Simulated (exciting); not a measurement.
LuSi2: equation of state with PBEsol

Crystal: LuSi2.

```xyz
3
Lattice="3.7500 0.0000 0.0000 -1.8750 3.2476 0.0000 0.0000 0.0000 4.0500" Properties=species:S:1:pos:R:3 pbc="T T T"
Lu    0.0000    0.0000    0.0000
Si    1.8750    1.0825    2.0250
Si    0.0000    2.1651    2.0250
```

```yaml
Program: exciting (release sodium)
Task: equation of state
Functional: PBEsol
Potentials_or_basis: all-electron LAPW+lo, shipped species files, valence relativity iora*
rgkmax: 7.6
k_mesh: 8 × 8 × 7
Occupations: fermi-dirac, width 0.05 eV
Spin: no spin polarisation
gmaxvr_cutoff_of_density_and_potential: 14 1/bohr
lmaxapw_and_lmaxmat: 10
lmaxvr: 8
nempty: 12
Valence_relativity: iora*
Muffin-tin_radii: Lu 2.3, Si 1.95 bohr
```

```yaml
Equilibrium_volume: outside the volumes run
```

Energy against volume, from the lowest point:
| volume (Å³/atom) | energy (meV/atom) |
| --- | --- |
| 15.454 | 167.60 |
| 15.783 | 122.38 |
| 16.112 | 84.86 |
| 16.441 | 54.49 |
| 16.770 | 30.51 |
| 17.099 | 12.56 |
| 17.427 | 0.00 |

Caveat: the minimum lies near or beyond the end of the volumes run. The run has no spin-orbit coupling, so splittings on Lu are missing.
